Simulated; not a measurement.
# Al3Pt2: a line through a two-coordinate scan

Aim: follow the energy of Al₃Pt₂ (P-3m1, No. 164; 5 atoms in the cell) along one coordinate, strain +e along z and -e/2 along x and y, with the other held at amplitude of mode 14 (319 cm⁻¹) = −0.052 Å.

Program: an electronic-structure code. Level of theory: DFT PBE, scalar-relativistic, plane waves, PAW. These are calculated values, not measurements.

5 further runs of the same task are left out: 5 set aside as unsound or not needed.

## Step 1: Starting point

Symmetry: P-3m1, No. 164, trigonal system. Conventional cell: a = 4.242 Å, b = 4.242 Å, c = 5.232 Å, α = 90.00°, β = 90.00°, γ = 120.00°. Al (site symmetry -3m) is surrounded by 6 Pt at 2.60 Å. Al (site symmetry 3m) is surrounded by 5 Pt at 2.51 to 2.72 Å. Pt (site symmetry 3m) is surrounded by 8 Al at 2.51 to 2.72 Å.

Structure file:

```xyz
5
Lattice="4.2418 0.0000 0.0000 -2.1209 3.6735 0.0000 0.0000 0.0000 5.2316" Properties=species:S:1:pos:R:3 pbc="T T T"
Al    0.0000    0.0000    0.0000
Al    0.0000    2.4490    3.3843
Al    2.1209    1.2245    1.8472
Pt    0.0000    2.4490    0.8731
Pt    2.1209    1.2245    4.3585
```

It goes back to an entry of the Materials Project, which need not be the stable form.

This cell was relaxed beforehand with the same method: volume 16.30 Å³/atom, gap on the mesh none (metal).

## Step 2: Plan of the line

The energy is mapped over a normal mode and a strain (zone-centre modes of the cell shown) (x along [1 0 0], y along [1 2 0], z along [0 0 1] of the conventional cell).

- amplitude of mode 14 (319 cm⁻¹), largest displacement in the unstrained cell: 11 values from −0.262 to 0.262 Å
- strain +e along z and -e/2 along x and y: 7 values from −7.00 to 7.00 %

Nothing else is relaxed (the pattern is fixed in fractional coordinates). Energies count from the relaxed high-symmetry cell. Points are written as (first, second).

The modes come from a phonon run on the reference cell, made beforehand.

The patterns, per unit of each coordinate (Å):

```
atom     x1      y1     z1
 Al1  0.000   1.000  0.000
 Al2  0.000  -0.156  0.000
 Al3  0.000  -0.156  0.000
 Pt4  0.000  -0.048  0.000
 Pt5  0.000  -0.048  0.000
```

## Step 3: Point (−0.052 Å, −7.00 %)

Contents of input.yaml:

```yaml
crystal:
  lattice:
    - [4.3902156112, 0.0, 0.0]
    - [-2.1951078056, 3.8020382474, 0.0]
    - [0.0, 0.0, 4.8653519824]
  atoms:
    - { symbol: Al, position: [-0.007132227, -0.0142644541, 0.0] }
    - { symbol: Al, position: [0.334442756, 0.668885512, 0.6469027883] }
    - { symbol: Al, position: [0.6677760894, 0.3355521787, 0.3530972117] }
    - { symbol: Pt, position: [0.3336731116, 0.6673462231, 0.1668829328] }
    - { symbol: Pt, position: [0.6670064449, 0.3340128898, 0.8331170672] }
basis:
  ecutwfc: 420
kpoints:
  mp_grid: { grid: [12, 12, 8] }
hamiltonian:
  xc: pbe
  pseudopotentials: { kind: paw }
scf:
  occupations: { method: gaussian, width: 0.15 }
output:
  forces: true
  stress: true
  eigenvalues: true
  write_density: true
  write_potential: true
  elf: true
  volumetric_format: npy
```

On the command line:

```
> dft run input.yaml --threads 4 --pin off --max-ram 8192MiB --backend cpu --events-out ev --progress --plain --runs-dir out
```

Standard output (excerpt; [...] marks lines left out):

```text
Warning: RAYON_NUM_THREADS=4 ignored (pool sized by the plan → 4); use --threads N
[...]
Pseudopotentials: kind: paw
Pseudopotential: Al, paw, valence charge 3, recommended cutoff 420 eV (normal), Al.paw
Pseudopotential: Pt, paw, valence charge 18, recommended cutoff 420 eV (normal), Pt.paw
Functional definition: PBE
[...]
Crystal: 5 atoms, lattice volume = 81.211 Å³
Basis set: ecut = 420 eV, 1583 PW (Γ), exchange–correlation on 60×60×72 points (8 copies of the dense FFT grid, shifted against one another)
Bands: 28, of which v1, the nominal top of the filled ones, is band 23 counted from 1 (22 counted from 0)
Symmetry: 2 space group operations
Space group: Cm (ITA 8), of the structure as read, at distance tolerance 4.3e-5 Å
k-points: 320 of 1152 (time reversal used)
[...]
SCF iter   1: F=—  HF=-26662.993483 eV  |F-HF|=—  |Δ(HF+E_count)|=         —  Δρ=4.26e-3  dr2=1.84e-2  ethr=1.77e-3  ⟨swp⟩=6.2  Hψ=40367  notcnv=0
[...]
SCF iter   7: F=-26662.991037 eV  HF=-26662.991037 eV  |F-HF|=1.38e-9  |Δ(HF+E_count)|=   1.05e-7  Δρ=5.96e-6  dr2=4.70e-8  ethr=2.22e-10  ⟨swp⟩=12.5  Hψ=64681  notcnv=0
[...]
SCF converged after 7 iterations
Free energy (F): -26662.991037 eV
[...]
E sigma→0 (E₀):  -26662.984437 eV
Entropy (-TS):   -0.013201 eV (-2.640 meV/atom)
Fermi energy:    13.395138 eV
[...]
--- Forces (eV/Å), atoms counted from 1 ---
  atom   1  Al     0.00000000     0.43093280     0.00060813
  atom   2  Al     0.00000000    -0.07346821     0.66388200
  atom   3  Al     0.00000000    -0.07733541    -0.66365310
  atom   4  Pt     0.00000000    -0.12388467    -0.99468644
  atom   5  Pt     0.00000000    -0.15624049     0.99380219
[...]
--- Stress (GPa, compression-positive) ---
       -5.337287      -0.000000      -0.000000
       -0.000000      -5.232344       0.035800
       -0.000000       0.035798      21.920557
  P = ⅓ Tr σ = 3.7836 GPa (37.836 kbar)
--- Band table (eV; the first three rows and the last of 320) ---
  k-point 0: bands = ["-85.5585", "-85.5536", "-39.8859", "-39.8499", "-39.7889", "-39.7886", "-39.7368", "-39.7367", "2.6078", "6.5842", "7.8220", "7.8623", "7.9642", "8.4256", "8.4279", "9.5320", "9.5341", "10.5590", "10.5595", "11.1135", "11.6204", "14.3911", "14.3940", "15.7823", [...]
[...]
```

Wall time 41 s (4 threads of Arm Neoverse N1, shared host); peak memory 0.78 GiB.

The maps below are laid out on this run's own conventional cell (a, b, c = 7.604, 4.390, 4.865 Å).

Density in a lattice plane of the grid's cell (edges 7.60 and 4.87 Å, at 0.000 of the third edge), which holds Al and Pt.

Values in e/Å³, 8 rows by 12 columns:
```
 0.10  0.17  0.18  0.26  0.34  0.27  0.34  4.05 11.00  4.20  0.43  0.20
 0.10  0.11  0.14  0.18  0.11  0.21  0.36  2.80  8.44  2.91  0.32  0.13
 0.04  0.05  0.10  0.11  0.06  0.14  0.26  0.51  0.91  0.50  0.16  0.06
 0.02  0.04  0.10  0.25  0.29  0.27  0.21  0.27  0.29  0.25  0.10  0.04
 0.04  0.06  0.16  0.50  0.91  0.52  0.26  0.14  0.06  0.11  0.11  0.05
 0.10  0.12  0.31  2.86  8.44  2.86  0.36  0.21  0.11  0.18  0.15  0.11
 0.10  0.20  0.39  4.12 11.00  4.14  0.35  0.27  0.34  0.27  0.20  0.17
 0.06  0.16  0.27  0.75  2.02  0.74  0.28  0.73  2.02  0.77  0.30  0.13
```
Columns run along the first of these edges and rows up along the second, over one cell in 12 and 8 even steps from the bottom left corner. Atoms in the plane (fractional): Al at (0.99, 0.00), Al at (0.33, 0.65), Al at (0.67, 0.35), Pt at (0.33, 0.17), Pt at (0.67, 0.83).

ELF in the same plane.

Ten even steps from ' ' (0.01) to '@' (0.68):
```
    ==**++====++++++====--==##@@@@@@##++**%%==  
::==++**++****########**==++%%@@@@@@%%++**%%##==
----====++++==..  ..**%%**++##@@@@@@##++******==
....::::----    ::  ::%%%%**++++**++++++++++--..
      ..::--..      ::##################++--..  
      ..--**%%%%##%%%%######%%%%##%%%%**--..    
    ..--++##################--      ..--::..    
....--==++++++++**++++**%%%%--  ::    ----::::..
--==++**++++##@@@@@@##++**%%**..    ==**++====--
::==####**++%%@@@@@@%%++==**##########******++--
    **%%**==##@@@@@@##==--====++++++++++****::  
::  --##**====****++==------==++**++====****....
```
Columns run along the first of these edges and rows up along the second, over one cell in 24 and 12 even steps from the bottom left corner. Atoms in the plane (fractional): Al at (0.99, 0.00), Al at (0.33, 0.65), Al at (0.67, 0.35), Pt at (0.33, 0.17), Pt at (0.67, 0.83).

Both are smooth fields of the valence electrons: close to the nuclei they are not physical.

Maxima of ELF outside the ion cores: 0.69 on the Al–Pt line, 0.9 Å from Al.

On the map this point reads 0.478 eV.

## Step 4: The run at (−0.052 Å, −4.67 %)

input.yaml: that of step 3 with these lines changed.

```diff
@@ -2,5 +2,5 @@
   lattice:
-    - [4.3902156112, 0.0, 0.0]
-    - [-2.1951078056, 3.8020382474, 0.0]
-    - [0.0, 0.0, 4.8653519824]
+    - [4.3407991747, 0.0, 0.0]
+    - [-2.1703995873, 3.759242358, 0.0]
+    - [0.0, 0.0, 4.98724736]
   atoms:
@@ -24,5 +24 @@
   eigenvalues: true
-  write_density: true
-  write_potential: true
-  elf: true
-  volumetric_format: npy
```

On the command line:

```
> dft run input.yaml --threads 4 --pin off --max-ram 8192MiB --backend cpu --events-out ev --progress --plain --runs-dir out
```

Standard output (excerpt; [...] marks lines left out):

```text
[...]
SCF converged after 7 iterations
Free energy (F): -26663.261440 eV
[...]
E sigma→0 (E₀):  -26663.255140 eV
Entropy (-TS):   -0.012600 eV (-2.520 meV/atom)
Fermi energy:    13.354471 eV
[...]
--- Forces (eV/Å), atoms counted from 1 ---
  atom   1  Al     0.00000000     0.46414977     0.00071349
  atom   2  Al    -0.00000000    -0.07669139     0.38527968
  atom   3  Al    -0.00000000    -0.08004927    -0.38506086
  atom   4  Pt    -0.00000000    -0.13687951    -0.61172320
  atom   5  Pt    -0.00000000    -0.17052640     0.61078243
[...]
--- Stress (GPa, compression-positive) ---
       -3.812766       0.000000       0.000000
        0.000000      -3.710321       0.041816
        0.000000       0.041815      13.080045
  P = ⅓ Tr σ = 1.8523 GPa (18.523 kbar)
--- Band table (eV; the first three rows and the last of 320) ---
  k-point 0: bands = ["-85.5915", "-85.5865", "-39.8928", "-39.8545", "-39.8287", "-39.8281", "-39.7772", "-39.7772", "2.5819", "6.5549", "7.7625", "7.8069", "7.8955", "8.4018", "8.4044", "9.5062", "9.5084", "10.5912", "10.5918", "10.9662", "11.4906", "14.5208", "14.5237", "15.9625", [...]
[...]
```

Wall time 28 s (4 threads of Arm Neoverse N1, shared host); peak memory 0.76 GiB.

Energy on the map's scale: 0.208 eV.

## Step 5: Grid point (−0.052 Å, −2.33 %)

input.yaml: that of step 4 with these lines changed.

```diff
@@ -2,5 +2,5 @@
   lattice:
-    - [4.3407991747, 0.0, 0.0]
-    - [-2.1703995873, 3.759242358, 0.0]
-    - [0.0, 0.0, 4.98724736]
+    - [4.2911706504, 0.0, 0.0]
+    - [-2.1455853252, 3.7162627952, 0.0]
+    - [0.0, 0.0, 5.1096658938]
   atoms:
```

On the command line:

```
> dft run input.yaml --threads 4 --pin off --max-ram 8192MiB --backend cpu --events-out ev --progress --plain --runs-dir out
```

Standard output (excerpt; [...] marks lines left out):

```text
Warning: RAYON_NUM_THREADS=4 ignored (pool sized by the plan → 4); use --threads N
[...]
Pseudopotentials: kind: paw
Pseudopotential: Al, paw, valence charge 3, recommended cutoff 420 eV (normal), Al.paw
Pseudopotential: Pt, paw, valence charge 18, recommended cutoff 420 eV (normal), Pt.paw
Functional definition: PBE
[...]
Crystal: 5 atoms, lattice volume = 81.484 Å³
Basis set: ecut = 420 eV, 1583 PW (Γ), exchange–correlation on 60×60×72 points (8 copies of the dense FFT grid, shifted against one another)
Bands: 28, of which v1, the nominal top of the filled ones, is band 23 counted from 1 (22 counted from 0)
Symmetry: 2 space group operations
Space group: Cm (ITA 8), of the structure as read, at distance tolerance 4.3e-5 Å
k-points: 320 of 1152 (time reversal used)
[...]
SCF iter   1: F=—  HF=-26663.412078 eV  |F-HF|=—  |Δ(HF+E_count)|=         —  Δρ=4.25e-3  dr2=1.88e-2  ethr=1.77e-3  ⟨swp⟩=6.1  Hψ=40034  notcnv=0
[...]
SCF iter   6: F=-26663.409898 eV  HF=-26663.409898 eV  |F-HF|=2.09e-8  |Δ(HF+E_count)|=   1.53e-7  Δρ=6.68e-6  dr2=4.50e-8  ethr=2.22e-10  ⟨swp⟩=7.3  Hψ=44871  notcnv=0
[...]
SCF converged after 6 iterations
Free energy (F): -26663.409898 eV
[...]
E sigma→0 (E₀):  -26663.404017 eV
Entropy (-TS):   -0.011761 eV (-2.352 meV/atom)
Fermi energy:    13.361722 eV
[...]
--- Forces (eV/Å), atoms counted from 1 ---
  atom   1  Al     0.00000000     0.49791974     0.00080241
  atom   2  Al     0.00000000    -0.07934955     0.16846426
  atom   3  Al     0.00000000    -0.08217731    -0.16826323
  atom   4  Pt     0.00000000    -0.15071956    -0.28010614
  atom   5  Pt     0.00000000    -0.18565183     0.27909371
[...]
--- Stress (GPa, compression-positive) ---
       -1.962677      -0.000000      -0.000000
       -0.000000      -1.862163       0.047319
       -0.000000       0.047319       5.806684
  P = ⅓ Tr σ = 0.6606 GPa (6.606 kbar)
--- Band table (eV; the first three rows and the last of 320) ---
[... band rows left out ...]
[...]
```

Run time: 26 s. Hardware: 4 threads of Arm Neoverse N1, shared host; peak memory 0.76 GiB.

Energy on the map's scale: 0.059 eV.

## Step 6: The run at (−0.052 Å, 0.00 %)

input.yaml: that of step 5 with these lines changed.

```diff
@@ -2,5 +2,5 @@
   lattice:
-    - [4.2911706504, 0.0, 0.0]
-    - [-2.1455853252, 3.7162627952, 0.0]
-    - [0.0, 0.0, 5.1096658938]
+    - [4.2417542138, 0.0, 0.0]
+    - [-2.1208771069, 3.6734669057, 0.0]
+    - [0.0, 0.0, 5.2315612714]
   atoms:
```

On the command line:

```
> dft run input.yaml --threads 4 --pin off --max-ram 8192MiB --backend cpu --events-out ev --progress --plain --runs-dir out
```

Standard output (excerpt; [...] marks lines left out):

```text
Warning: RAYON_NUM_THREADS=4 ignored (pool sized by the plan → 4); use --threads N
[...]
Pseudopotentials: kind: paw
Pseudopotential: Al, paw, valence charge 3, recommended cutoff 420 eV (normal), Al.paw
Pseudopotential: Pt, paw, valence charge 18, recommended cutoff 420 eV (normal), Pt.paw
Functional definition: PBE
[...]
Crystal: 5 atoms, lattice volume = 81.518 Å³
Basis set: ecut = 420 eV, 1595 PW (Γ), exchange–correlation on 60×60×72 points (8 copies of the dense FFT grid, shifted against one another)
Bands: 28, of which v1, the nominal top of the filled ones, is band 23 counted from 1 (22 counted from 0)
Symmetry: 2 space group operations
Space group: Cm (ITA 8), of the structure as read, at distance tolerance 4.3e-5 Å
k-points: 320 of 1152 (time reversal used)
[...]
SCF iter   1: F=—  HF=-26663.456263 eV  |F-HF|=—  |Δ(HF+E_count)|=         —  Δρ=4.12e-3  dr2=1.86e-2  ethr=1.77e-3  ⟨swp⟩=6.1  Hψ=40035  notcnv=0
[...]
SCF iter   6: F=-26663.454312 eV  HF=-26663.454312 eV  |F-HF|=5.38e-10  |Δ(HF+E_count)|=   4.95e-9  Δρ=5.17e-6  dr2=2.14e-8  ethr=2.22e-10  ⟨swp⟩=9.2  Hψ=43519  notcnv=0
[...]
SCF converged after 6 iterations
Free energy (F): -26663.454312 eV
[...]
E sigma→0 (E₀):  -26663.448365 eV
Entropy (-TS):   -0.011894 eV (-2.379 meV/atom)
Fermi energy:    13.396793 eV
[...]
--- Forces (eV/Å), atoms counted from 1 ---
  atom   1  Al     0.00000000     0.53164402     0.00089000
  atom   2  Al    -0.00000000    -0.08129597     0.00041776
  atom   3  Al     0.00000000    -0.08367347    -0.00023227
  atom   4  Pt     0.00000000    -0.16514368     0.00474622
  atom   5  Pt    -0.00000000    -0.20151186    -0.00583152
[...]
--- Stress (GPa, compression-positive) ---
        0.077064      -0.000000       0.000000
       -0.000000       0.176062       0.052585
        0.000000       0.052586       0.107549
  P = ⅓ Tr σ = 0.1202 GPa (1.202 kbar)
--- Band table (eV; the first three rows and the last of 320) ---
[... band rows left out ...]
[...]
```

Wall time 25 s (4 threads of Arm Neoverse N1, shared host); peak memory 0.76 GiB.

That is 0.015 eV from the zero.

(Continued in part 2 of 2.)
